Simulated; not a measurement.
**Molecular dynamics of Cs2NaScBr6**

input.yaml

```yaml
crystal:
  lattice:
    - [11.387762, 0.0, 0.0]
    - [0.0, 11.387762, 0.0]
    - [0.0, 0.0, 11.387762]
  atoms:
    - { symbol: Cs, position: [0.72710159, 0.73686503, 0.70324783] }
    - { symbol: Cs, position: [0.27306316, 0.24895826, 0.23291195] }
    - { symbol: Na, position: [0.49681533, 0.49464392, 0.48355358] }
    - { symbol: Sc, position: [-0.02420932, 0.01551365, -0.00357066] }
    - { symbol: Br, position: [0.22053772, 0.51115498, 0.52317955] }
    - { symbol: Br, position: [0.47126504, 0.54720702, 0.21610463] }
    - { symbol: Br, position: [0.75115742, 0.50280516, 0.51943336] }
    - { symbol: Br, position: [0.47215051, 0.23795595, 0.48724698] }
    - { symbol: Br, position: [0.54777606, 0.75085541, 0.4941466] }
    - { symbol: Br, position: [0.50302983, 0.52211394, 0.74530666] }
    - { symbol: Cs, position: [0.24423153, 0.27913283, 0.79507409] }
    - { symbol: Cs, position: [0.75362924, 0.74636161, 0.21954687] }
    - { symbol: Na, position: [0.04846402, 0.03024747, 0.49239383] }
    - { symbol: Sc, position: [0.53030807, 0.51866193, 0.00358858] }
    - { symbol: Br, position: [0.73637261, -0.0108764, 0.56182877] }
    - { symbol: Br, position: [-0.01516832, -0.00332019, 0.2345631] }
    - { symbol: Br, position: [0.2727226, -0.07575278, 0.4703363] }
    - { symbol: Br, position: [0.00992204, 0.71289639, 0.49832948] }
    - { symbol: Br, position: [0.02953374, 0.25237185, 0.46682287] }
    - { symbol: Br, position: [-0.05382299, 0.0273848, 0.77416003] }
    - { symbol: Cs, position: [0.22425969, 0.73520058, 0.24442208] }
    - { symbol: Cs, position: [0.75456302, 0.26301145, 0.72264823] }
    - { symbol: Na, position: [0.0076386, 0.50594844, -0.01071785] }
    - { symbol: Sc, position: [0.4962512, -0.01329696, 0.5117788] }
    - { symbol: Br, position: [0.74986731, 0.53274513, -0.0216173] }
    - { symbol: Br, position: [-0.01229017, 0.47027868, 0.75162721] }
    - { symbol: Br, position: [0.25370012, 0.47284604, 0.06019652] }
    - { symbol: Br, position: [-0.02350163, 0.23611227, 0.0157745] }
    - { symbol: Br, position: [-0.00996384, 0.74897089, -0.03870292] }
    - { symbol: Br, position: [0.01686025, 0.51477085, 0.28342401] }
    - { symbol: Cs, position: [0.75415793, 0.26812883, 0.23659988] }
    - { symbol: Cs, position: [0.26735416, 0.72638713, 0.79753352] }
    - { symbol: Na, position: [0.4961158, 0.0028143, -0.0208814] }
    - { symbol: Sc, position: [0.00623806, 0.48957225, 0.51133518] }
    - { symbol: Br, position: [0.22560706, 0.02764827, -0.00803063] }
    - { symbol: Br, position: [0.47744253, 0.01786749, 0.74031471] }
    - { symbol: Br, position: [0.74708487, -0.02555268, 0.03016682] }
    - { symbol: Br, position: [0.50215015, 0.72739573, -0.00234129] }
    - { symbol: Br, position: [0.54499132, 0.28371589, 0.00591142] }
    - { symbol: Br, position: [0.56636338, -0.00388676, 0.27468102] }
basis:
  ecutwfc: 420.0
kpoints:
  mp_grid: { grid: [1, 1, 1] }
hamiltonian:
  xc: pbe
scf:
  occupations: { method: fermi_dirac, width: 0.05 }
  lower_state_search: "off"
md:
  timestep: 2
  n_steps: 400
  ensemble: nve
  temperature: 1170.0
  initial_velocities: maxwell_boltzmann
  seed: 225229
```

Run as:

```bash
$ dft run input.yaml --threads 4 --pin off --max-ram 10240MiB --backend cpu --events-out ev --progress --plain --runs-dir out
```

It goes on from the last frame of an earlier run, with new velocities.

Output, in part (step lines):

```
md step     0: t =     0.00 fs  T =  1170.0 K  F+E_penalty+E_count = -126718.33637487 eV  E_kin = 5.898134 eV  conserved = -126712.43824112 eV  (9 SCF iters)
md step     1: t =     2.00 fs  T =  1185.9 K  F+E_penalty+E_count = -126718.41646035 eV  E_kin = 5.978099 eV  conserved = -126712.43836184 eV  (8 SCF iters)
md step     2: t =     4.00 fs  T =  1200.7 K  F+E_penalty+E_count = -126718.49155249 eV  E_kin = 6.053076 eV  conserved = -126712.43847638 eV  (8 SCF iters)
md step     3: t =     6.00 fs  T =  1214.2 K  F+E_penalty+E_count = -126718.55966484 eV  E_kin = 6.121087 eV  conserved = -126712.43857823 eV  (8 SCF iters)
md step     4: t =     8.00 fs  T =  1226.0 K  F+E_penalty+E_count = -126718.61902709 eV  E_kin = 6.180366 eV  conserved = -126712.43866096 eV  (8 SCF iters)
md step     5: t =    10.00 fs  T =  1235.7 K  F+E_penalty+E_count = -126718.66818839 eV  E_kin = 6.229471 eV  conserved = -126712.43871746 eV  (4 SCF iters)
md step     6: t =    12.00 fs  T =  1243.2 K  F+E_penalty+E_count = -126718.70609926 eV  E_kin = 6.267356 eV  conserved = -126712.43874336 eV  (3 SCF iters)
md step     7: t =    14.00 fs  T =  1248.4 K  F+E_penalty+E_count = -126718.73216220 eV  E_kin = 6.293422 eV  conserved = -126712.43874029 eV  (3 SCF iters)
[... lines left out ...]
```

The steps, from the saved trajectory:

```tsv
time (fs)	T (K)	potential energy less start (eV)	conserved less start (meV/atom)
0.0	1170	0.000	0.00
26.0	1235	-0.327	0.00
52.0	1149	0.106	0.01
78.0	1102	0.344	-0.01
104.0	988	0.918	0.02
130.0	986	0.930	0.00
156.0	940	1.161	0.03
182.0	1115	0.276	-0.01
208.0	998	0.867	0.01
234.0	910	1.311	0.02
260.0	1000	0.856	0.00
286.0	1007	0.821	0.02
312.0	1103	0.338	-0.01
338.0	1002	0.848	0.02
364.0	1021	0.751	0.01
390.0	1117	0.266	-0.01
416.0	1028	0.717	0.02
442.0	1044	0.637	0.02
468.0	1105	0.329	-0.01
494.0	1018	0.768	0.03
520.0	1135	0.175	-0.01
546.0	1080	0.453	0.02
572.0	1114	0.282	0.01
598.0	1093	0.390	0.01
624.0	1045	0.633	0.01
650.0	1023	0.744	0.01
676.0	978	0.968	0.00
702.0	950	1.112	0.01
728.0	1043	0.642	0.01
754.0	985	0.931	0.01
780.0	974	0.991	0.01
```

All steps were run. The conserved energy stayed within 0.032 meV per atom of its start (net change 0.0026 meV per atom), so the integration is sound. A run of 0.8 ps of so small a system gives no equilibrium averages. Limits of this set-up: coarse k mesh.

Mean squared displacements from the first frame to the last, about the centre of mass: Cs 0.38 Å², Na 0.69 Å², Sc 0.25 Å², Br 0.87 Å².

Last frame:

```xyz
40
Lattice="11.3878 0.0000 0.0000 0.0000 11.3878 0.0000 0.0000 0.0000 11.3878" Properties=species:S:1:pos:R:3
Cs 8.312 8.868 8.409
Cs 2.022 2.904 2.343
Na 5.213 4.825 5.168
Sc 0.002 -0.060 0.096
Br 2.584 5.508 4.792
Br 5.425 4.581 2.296
Br 8.638 6.114 5.619
Br 6.594 2.587 6.126
Br 5.870 8.966 5.587
Br 5.808 6.079 8.528
Cs 2.698 3.162 8.746
Cs 8.933 8.761 3.142
Na 0.404 -0.154 6.214
Sc 5.536 5.400 -0.412
Br 8.429 -0.130 5.595
Br -0.228 0.379 2.649
Br 3.192 0.463 5.315
Br 0.522 8.269 5.245
Br 0.510 3.013 6.497
Br 0.057 -0.783 9.126
Cs 3.003 8.602 2.833
Cs 8.797 3.187 8.542
Na -0.485 5.958 0.156
Sc 5.804 0.068 5.894
Br 8.030 5.478 0.202
Br 0.092 6.396 8.231
Br 2.349 5.200 0.163
Br 0.006 2.603 -0.234
Br -0.082 8.457 0.981
Br -0.641 5.276 3.170
Cs 8.402 2.803 2.498
Cs 3.078 8.460 9.341
Na 5.954 0.215 0.531
Sc 0.114 5.709 5.622
Br 2.725 -0.126 -0.378
Br 5.512 -0.197 8.503
Br 8.721 -0.127 0.015
Br 5.098 8.324 0.275
Br 6.044 3.045 -0.934
Br 6.404 0.047 3.137
```

Run time: 16 min on 4 threads of Intel(R) Xeon(R) Platinum 8488C (Sapphire Rapids), on a shared host, peak memory 1.5 GiB.
